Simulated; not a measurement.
# ZnCd2TeO2: a closer look at a trial structure

This session takes a relaxed cell of ZnCd2TeO2 and sets out to see whether it has a gap, which orbitals make up the states near it and how charge is shared.

Method: DFT PBE, scalar-relativistic, plane waves, PAW.

1 further run of the same task is left out (it didn't finish).

### Step 1. The structure to begin with

The structure is trigonal, space group P-3m1 (No. 164). The conventional cell has a = 3.604 Å, b = 3.604 Å, c = 9.607 Å, α = 90.00°, β = 90.00°, γ = 120.00°. Around Zn (site symmetry -3m) lie 6 Cd at 2.82 Å. Around Cd (site symmetry 3m) lie 3 O at 2.76 Å and 3 Zn at 2.82 Å. Te (site symmetry -3m) has 6 O at 2.35 Å as nearest neighbours. O (site symmetry 3m) has 3 Te at 2.35 Å and 3 Cd at 2.76 Å as nearest neighbours.

As a file:

```cif
data_structure
_symmetry_space_group_name_H-M 'P-3m1'
_symmetry_Int_Tables_number 164
_cell_length_a 3.6035
_cell_length_b 3.6035
_cell_length_c 9.6070
_cell_angle_alpha 90.000
_cell_angle_beta 90.000
_cell_angle_gamma 120.000
_cell_volume 108.04
loop_
_atom_site_label
_atom_site_type_symbol
_atom_site_symmetry_multiplicity
_atom_site_Wyckoff_symbol
_atom_site_fract_x
_atom_site_fract_y
_atom_site_fract_z
_atom_site_occupancy
Zn1 Zn 1 a 0.00000 0.00000 0.00000 1
Cd1 Cd 2 d 0.66667 0.33333 0.19795 1
Te1 Te 1 b 0.00000 0.00000 0.50000 1
O1 O 2 d 0.66667 0.33333 0.61301 1
```

The cell was relaxed beforehand at this level, from a database cell with other species swapped in; it needn't be the stable form of this composition. At a tolerance of 0.05 Å it has space group P-3m1 (No. 164); it has 18.01 Å³/atom, an uncorrected energy of -0.21 eV/atom over the elements.

### Step 2. Static run: bands, density of states and charges

Contents of input.yaml:

```yaml
crystal:
  lattice:
    - [3.6035286556, 0.0, 0.0]
    - [-1.8017643278, 3.120747359, 0.0]
    - [0.0, 0.0, 9.6070223237]
  atoms:
    - { symbol: Zn, position: [0.0, 0.0, 0.0] }
    - { symbol: Cd, position: [0.6666666667, 0.3333333333, 0.1979503081] }
    - { symbol: Cd, position: [0.3333333333, 0.6666666667, 0.8020496919] }
    - { symbol: Te, position: [0.0, 0.0, 0.5] }
    - { symbol: O, position: [0.6666666667, 0.3333333333, 0.613005897] }
    - { symbol: O, position: [0.3333333333, 0.6666666667, 0.386994103] }
basis:
  ecutwfc: 420
kpoints:
  mp_grid: { grid: [12, 12, 4] }
  band_path:
    path:
      - [[0.0, 0.0, 0.0], [0.5, 0.0, 0.0], [0.33333333, 0.33333333, 0.0], [0.0, 0.0, 0.0], [0.0, 0.0, 0.5], [0.5, 0.0, 0.5], [0.33333333, 0.33333333, 0.5], [0.0, 0.0, 0.5]]
      - [[0.5, 0.0, 0.5], [0.5, 0.0, 0.0]]
      - [[0.33333333, 0.33333333, 0.5], [0.33333333, 0.33333333, 0.0]]
    npoints: 14
hamiltonian:
  xc: pbe
scf:
  occupations: { method: gaussian, width: 0.1 }
  n_extra_bands: 15
output:
  forces: true
  stress: true
  eigenvalues: true
  populations: true
  dos: { projected: true, de: 0.02, nscf_kmesh: { grid: [15, 15, 5] } }
  bader: true
  write_density: true
  write_potential: true
  elf: true
  volumetric_format: npy
```

Command:

```sh
> dft run input.yaml --threads 1 --pin off --max-ram 2560MiB --backend cpu --events-out ev --progress --plain --runs-dir out
```

Standard output:

```text
Warning: RAYON_NUM_THREADS=1 ignored (pool sized by the plan → 1); use --threads N
scf.n_extra_bands = 15 over 40 filled bands (N_el = 80.0): the run solves 55 bands
Engine: dft, x86_64-unknown-linux-gnu
Pseudopotentials: kind: paw
Pseudopotential: Zn, paw, valence charge 12, recommended cutoff 420 eV (normal), Zn.paw
Pseudopotential: Cd, paw, valence charge 20, recommended cutoff 420 eV (normal), Cd.paw
Pseudopotential: Te, paw, valence charge 16, recommended cutoff 420 eV (normal), Te.paw
Pseudopotential: O, paw, valence charge 6, recommended cutoff 420 eV (normal), O.paw
Functional definition: PBE
  parameter kappa = 0.804
  parameter beta = 0.06672455060314922
  exchange = pbe_x(kappa = kappa, mu = beta*pi^2/3)
  correlation = pbe_c(beta = beta)
Crystal: 6 atoms, lattice volume = 108.038 Å³
Basis set: ecut = 420 eV, 2061 PW (Γ), exchange–correlation on 50×50×144 points (8 copies of the dense FFT grid, shifted against one another)
Bands: 55, of which v1, the nominal top of the filled ones, is band 40 counted from 1 (39 counted from 0)
Symmetry: 12 space group operations
Space group: P-3m1 (ITA 164), of the structure as read, at distance tolerance 4.8e-5 Å
k-points: 69 of 576
Non-local potential: Zn, projectors of the file, l = 0: 2, l = 1: 2, l = 2: 3, l = 3: 1
Non-local potential: Cd, projectors of the file, l = 0: 3, l = 1: 2, l = 2: 2, l = 3: 1
Non-local potential: Te, projectors of the file, l = 0: 2, l = 1: 2, l = 2: 2, l = 3: 2
Non-local potential: O, projectors of the file, l = 0: 2, l = 1: 2, l = 2: 1
PAW form: soft (Blöchl's): semilocal exchange-correlation on the pseudo side does not see the compensation charge
PAW one-centre angular grid: Zn, 590 points (default); XC on 64 Gauss nodes
PAW one-centre angular grid: Cd, 590 points (default); XC on 64 Gauss nodes
PAW one-centre angular grid: Te, 590 points (default); XC on 64 Gauss nodes
PAW one-centre angular grid: O, 110 points (default); XC on 64 Gauss nodes
Initial density: superposition of atomic densities (neutral atoms: chi_scale 0, normalization atom), corrected by the library's trained network
Initial wavefunctions: pseudopotential atomic-orbital guess
Functional: x = pbe(κ = 0.804, μ = 0.2195149727645171), c = pbe(β = 0.06672455060314922)
SCF iter   1: F=—  HF=-27939.108593 eV  |F-HF|=—  |Δ(HF+E_count)|=         —  Δρ=3.36e-3  dr2=5.13e-2  ethr=1.77e-3  ⟨swp⟩=6.7  Hψ=15597  notcnv=0  defer=245
preconditioner: auto → Resta (q_TF=auto, 2.595 Å⁻¹)  ε∞=4.6  [insulator: Δε(μ)=0.122 eV  Ē_g=13.910 eV  σ=0.100 eV  W_gap=0.60  n_scr=36 (ndim 8)  ℏωp=26.3 eV  f_vac=0.000  D(μ)=1.28/eV (n_scr^D=4)  ε∞_Penn≈4.6]
SCF iter   2: F=—  HF=-27939.101032 eV  |F-HF|=—  |Δ(HF+E_count)|=   7.56e-3  Δρ=1.86e-3  dr2=1.31e-2  ethr=6.42e-5  ⟨swp⟩=1.8  Hψ=4947  notcnv=0  defer=273
preconditioner: auto → Kerker (q_TF=auto, 2.595 Å⁻¹)  [metal: Δε(μ)=0.089 eV  Ē_g=13.920 eV  σ=0.100 eV  W_gap=0.45  n_scr=36 (ndim 8)  ℏωp=26.3 eV  f_vac=0.000  D(μ)=1.37/eV (n_scr^D=4)]
SCF iter   3: F=—  HF=-27939.098532 eV  |F-HF|=—  |Δ(HF+E_count)|=   2.50e-3  Δρ=6.50e-4  dr2=1.06e-3  ethr=1.63e-5  ⟨swp⟩=2.0  Hψ=3786  notcnv=0  defer=273
SCF iter   4: F=—  HF=-27939.098365 eV  |F-HF|=—  |Δ(HF+E_count)|=   1.67e-4  Δρ=3.76e-4  dr2=4.36e-4  ethr=1.32e-6  ⟨swp⟩=2.0  Hψ=4583  notcnv=0  defer=273
SCF iter   5: F=—  HF=-27939.098296 eV  |F-HF|=—  |Δ(HF+E_count)|=   6.85e-5  Δρ=2.12e-4  dr2=1.68e-4  ethr=5.45e-7  ⟨swp⟩=2.0  Hψ=3697  notcnv=0  defer=273
SCF iter   6: F=—  HF=-27939.098265 eV  |F-HF|=—  |Δ(HF+E_count)|=   3.15e-5  Δρ=6.75e-5  dr2=1.67e-5  ethr=2.10e-7  ⟨swp⟩=1.7  Hψ=3361  notcnv=0  defer=273
SCF iter   7: F=—  HF=-27939.098259 eV  |F-HF|=—  |Δ(HF+E_count)|=   5.86e-6  Δρ=2.33e-5  dr2=9.45e-7  ethr=2.09e-8  ⟨swp⟩=2.1  Hψ=4008  notcnv=0  defer=273
SCF iter   8: F=-27939.098259 eV  HF=-27939.098259 eV  |F-HF|=7.12e-9  |Δ(HF+E_count)|=   5.20e-8  Δρ=7.58e-6  dr2=7.39e-8  ethr=1.25e-10  ⟨swp⟩=14.3  Hψ=30601  notcnv=0
SCF 1 converged in 8 iterations: F = -27939.098259 eV  dr2 = 7.39e-8
NSCF: frozen V_eff on 129 k-points
NSCF: frozen V_eff on 119 k-points
SCF converged after 8 iterations
Free energy (F): -27939.098259 eV
Harris-Foulkes:  -27939.098259 eV  (|F-HF|=7.12e-9)
Internal energy: -27939.090950 eV  (E = F + TS)
E sigma→0 (E₀):  -27939.094604 eV
Entropy (-TS):   -0.007310 eV (-1.218 meV/atom)
Fermi energy:    11.452745 eV
--- Per-component energies (eV) ---
  E_band       = -1071.362174
  E_kinetic    = 1666.451309
  E_local      = -9580.257216  (includes V_loc(G=0)·N_el)
  E_nonlocal   = 461.411127
  E_hartree    = 4543.596771
  E_xc         = -761.812541
  E_vxc        = -786.374934  (∫ρ·V_xc dr)
  E_paw        = -14966.573444  (= ΣΔE_a)
  E_vpaw       = -1919.786715  (= ΣTr[D̂ρ^β])
  E_aug_tail   = 0.003965  (compensation charges beyond the density's cutoff)
  E_ewald      = -9301.910920
  E_smearing   = -0.007310  (= −TS)
  E_closure    = 0.000000  (closes the sum)
  Σ components = -27939.098259   (vs F -27939.098259, Δ=0.00e0)
--- Forces (eV/Å), atoms counted from 1 ---
  atom   1  Zn    -0.00000000    -0.00000000     0.00000000
  atom   2  Cd     0.00000000    -0.00000000     0.00227748
  atom   3  Cd    -0.00000000     0.00000000    -0.00227748
  atom   4  Te    -0.00000000     0.00000000     0.00000000
  atom   5  O      0.00000000    -0.00000000    -0.00204658
  atom   6  O      0.00000000     0.00000000     0.00204658
  max |Σ_I F_I| component: 6.94e-17 eV/Å
--- Stress (GPa, compression-positive) ---
       -0.003603      -0.000000       0.000000
       -0.000000      -0.003603      -0.000000
        0.000000      -0.000000      -0.045731
  P = ⅓ Tr σ = -0.0176 GPa (-0.176 kbar)
--- Band table (eV; the first three rows and the last of 69) ---
  k-point 0: bands = ["-91.3541", "-91.3541", "-52.4204", "-52.4202", "-52.4071", "-52.4071", "-52.4071", "-52.4071", "-27.5039", "-27.5039", "-27.3661", "-27.3661", "-27.3411", "-8.7319", "-7.3124", "0.7957", "2.5259", "2.5725", "2.5763", "2.5763", "2.6574", "2.6574", "2.7222", "2.7222", "2.8266", "2.8266", "3.7606", "4.2364", "4.2626", "4.2626", "4.3770", "4.3770", "5.6550", "6.7486", "6.7486", "7.1531", "7.1531", "7.3465", "8.8301", "9.6676", "12.5699", "12.9737", "12.9737", "16.8090", "18.6941", "18.6941", "19.7383", "19.7383", "20.1535", "20.5085", "21.0999", "21.5120", "21.5120", "22.1261", "22.3581"]
  k-point 1: bands = ["-91.3541", "-91.3541", "-52.4204", "-52.4202", "-52.4071", "-52.4071", "-52.4071", "-52.4071", "-27.5039", "-27.5039", "-27.3661", "-27.3661", "-27.3411", "-8.7318", "-7.3125", "0.7962", "2.5083", "2.5765", "2.5765", "2.5917", "2.6579", "2.6579", "2.7219", "2.7219", "2.8259", "2.8259", "3.7495", "4.2343", "4.2626", "4.2626", "4.3773", "4.3773", "5.7207", "6.7496", "6.7496", "7.1515", "7.1515", "7.2467", "8.9064", "9.5300", "12.9746", "12.9746", "12.9807", "16.0529", "18.6173", "18.6173", "19.9946", "19.9946", "20.4337", "20.7292", "21.1763", "21.1763", "21.3578", "22.1238", "22.5175"]
  k-point 2: bands = ["-91.3541", "-91.3541", "-52.4204", "-52.4202", "-52.4071", "-52.4071", "-52.4071", "-52.4071", "-27.5039", "-27.5039", "-27.3661", "-27.3661", "-27.3411", "-8.7318", "-7.3126", "0.7968", "2.4966", "2.5767", "2.5767", "2.6051", "2.6585", "2.6585", "2.7216", "2.7216", "2.8253", "2.8253", "3.7386", "4.2324", "4.2626", "4.2626", "4.3776", "4.3776", "5.7934", "6.7506", "6.7506", "7.1422", "7.1499", "7.1499", "9.0105", "9.3748", "12.9754", "12.9754", "13.5584", "15.2383", "18.5553", "18.5553", "20.4991", "20.5563", "20.5563", "20.5618", "20.5618", "20.8239", "21.4908", "22.6453", "22.6474"]
  k-point 68: bands = ["-91.3539", "-91.3539", "-52.4199", "-52.4199", "-52.4097", "-52.4096", "-52.4096", "-52.4096", "-27.4963", "-27.4963", "-27.3721", "-27.3721", "-27.3310", "-7.3840", "-7.3840", "-1.2056", "2.4179", "2.5952", "2.5952", "2.6704", "2.6704", "2.6791", "2.6908", "2.8128", "2.8157", "2.8157", "4.1772", "4.1772", "4.2677", "4.2677", "4.2997", "4.5033", "4.5033", "5.3904", "7.6144", "7.6144", "9.2695", "9.5566", "9.9092", "9.9092", "12.1292", "13.0270", "13.1662", "13.1662", "13.7720", "13.7720", "16.0735", "16.0735", "17.2146", "18.8045", "20.1604", "20.1604", "22.3076", "22.3076", "25.0746"]
--- Löwdin populations: 6 sites ---
  site symbol       q [e]
     0     Zn     11.4874
     1     Cd     19.3954
     2     Cd     19.3954
     3     Te     14.8343
     4      O      6.8865
     5      O      6.8865
  spilling = 0.013932 (of n_electrons = 80.000000)
--- Bader charges: 6 sites ---
  site symbol  charge [e]  shift [e]
     0     Zn      0.0192     0.0003
     1     Cd      0.3313     0.0001
     2     Cd      0.3313     0.0001
     3     Te      1.5487     0.0001
     4      O     -1.1153     0.0001
     5      O     -1.1153     0.0001
  estimated error of the sums over rays = 4.2e-4 e
```

It took 2.1 min on 1 thread of Intel Xeon Platinum 8259CL at 2.50GHz (Skylake/Cascade Lake), shared host; peak memory 0.8 GiB.

Site by site:

```csv
atom,Löwdin electrons,Bader charge (e),Bader volume (Å³)
Zn1,11.49,+0.02,19.3
Cd2,19.40,+0.33,22.5
Cd3,19.40,+0.33,22.5
Te4,14.83,+1.55,18.3
O5,6.89,-1.12,12.7
O6,6.89,-1.12,12.7
```

The Löwdin counts miss 1.11 of the 80 electrons, which the atomic orbitals do not span, so they are no charges.

From bands.tsv, the levels nearest the Fermi level at the path's corners, in eV from the Fermi level:

```tsv
point	band 37	band 38	band 39	band 40	band 41	band 42	band 43	band 44
Γ	-4.30	-4.11	-2.62	-1.78	1.12	1.52	1.52	5.36
M	-3.49	-2.85	-2.40	-1.08	0.49	0.62	2.50	3.02
K	-2.57	-1.54	-1.35	-1.35	0.70	1.16	1.16	1.89
Γ	-4.30	-4.11	-2.62	-1.78	1.12	1.52	1.52	5.36
A	-4.30	-4.30	-2.44	-2.08	1.52	1.52	2.11	3.79
L	-3.29	-3.21	-2.31	-1.02	-0.16	1.20	2.72	3.06
H	-2.18	-1.90	-1.54	-1.54	0.68	1.57	1.71	1.71
A	-4.30	-4.30	-2.44	-2.08	1.52	1.52	2.11	3.79
L	-3.29	-3.21	-2.31	-1.02	-0.16	1.20	2.72	3.06
M	-3.49	-2.85	-2.40	-1.08	0.49	0.62	2.50	3.02
H	-2.18	-1.90	-1.54	-1.54	0.68	1.57	1.71	1.71
K	-2.57	-1.54	-1.35	-1.35	0.70	1.16	1.16	1.89
```

Counts of states by energy window (eV from the Fermi level), total and by projection:

```
from  to  total  Zn 4s  Zn 3d  Cd 5s  Te 5p  O 2p
  -8  -7  10.33   0.16   8.53   0.25   0.34  0.55
  -7  -6   3.39   0.13   0.96   0.22   0.61  1.23
  -6  -5   2.40   0.18   0.02   0.30   0.47  1.29
  -5  -4   3.12   0.23   0.01   0.37   0.23  2.10
  -4  -3   2.88   0.29   0.01   0.22   0.04  2.10
  -3  -2   2.69   0.16   0.01   0.53   0.06  1.45
  -2  -1   1.57   0.10   0.01   0.52   0.22  0.39
  -1   0   1.62   0.15   0.01   0.33   0.48  0.22
   0   1   1.89   0.13   0.00   0.26   0.52  0.27
   1   2   2.39   0.11   0.00   0.30   0.73  0.42
   2   3   3.56   0.12   0.00   0.31   1.27  0.74
   3   4   2.53   0.04   0.00   0.15   0.47  0.36
   4   5   2.51   0.02   0.00   0.07   0.06  0.09
   5   6   1.96   0.01   0.00   0.02   0.02  0.04
```

Below -8 eV lie 52 or so more states.

Density in a lattice plane of the grid's cell (edges 3.60 and 9.61 Å, at 0.000 of the third edge), which holds Zn and Te.

Ten even steps from '0' (0.05 e/Å³) to '9' (45.81 e/Å³):
```
1000000000
0000000000
0000000000
0000000000
0000000000
0000000000
0000000000
0000000000
1000000000
3200000002
1000000000
0000000000
0000000000
0000000000
0000000000
0000000000
0000000000
0000000000
1000000000
9200000002
```
Columns run along the first of these edges and rows up along the second, over one cell in 10 and 20 even steps from the bottom left corner. Atoms in the plane (fractional): Zn at (0.00, 0.00), Te at (0.00, 0.50).

ELF in the same plane.

Values, 12 rows by 6 columns:
```
0.20 0.23 0.27 0.24 0.27 0.23
0.35 0.27 0.19 0.22 0.19 0.27
0.11 0.11 0.13 0.15 0.13 0.11
0.34 0.16 0.12 0.20 0.12 0.16
0.49 0.49 0.23 0.33 0.24 0.49
0.26 0.25 0.29 0.08 0.29 0.25
0.49 0.49 0.24 0.33 0.23 0.49
0.34 0.16 0.12 0.20 0.12 0.16
0.11 0.11 0.13 0.15 0.13 0.11
0.35 0.27 0.19 0.22 0.19 0.27
0.20 0.23 0.27 0.24 0.27 0.23
0.01 0.08 0.20 0.17 0.20 0.08
```
Columns run along the first of these edges and rows up along the second, over one cell in 6 and 12 even steps from the bottom left corner. Atoms in the plane (fractional): Zn at (0.00, 0.00), Te at (0.00, 0.50).

Both are smooth fields of the valence electrons: close to the nuclei they are not physical.

Outside the cores ELF peaks at 0.86 in the shell around O, 0.6 Å from O; 0.65 beside Te, off the lines to its neighbours, 1.3 Å from Te.

(Part 1 of 2 ends here.)
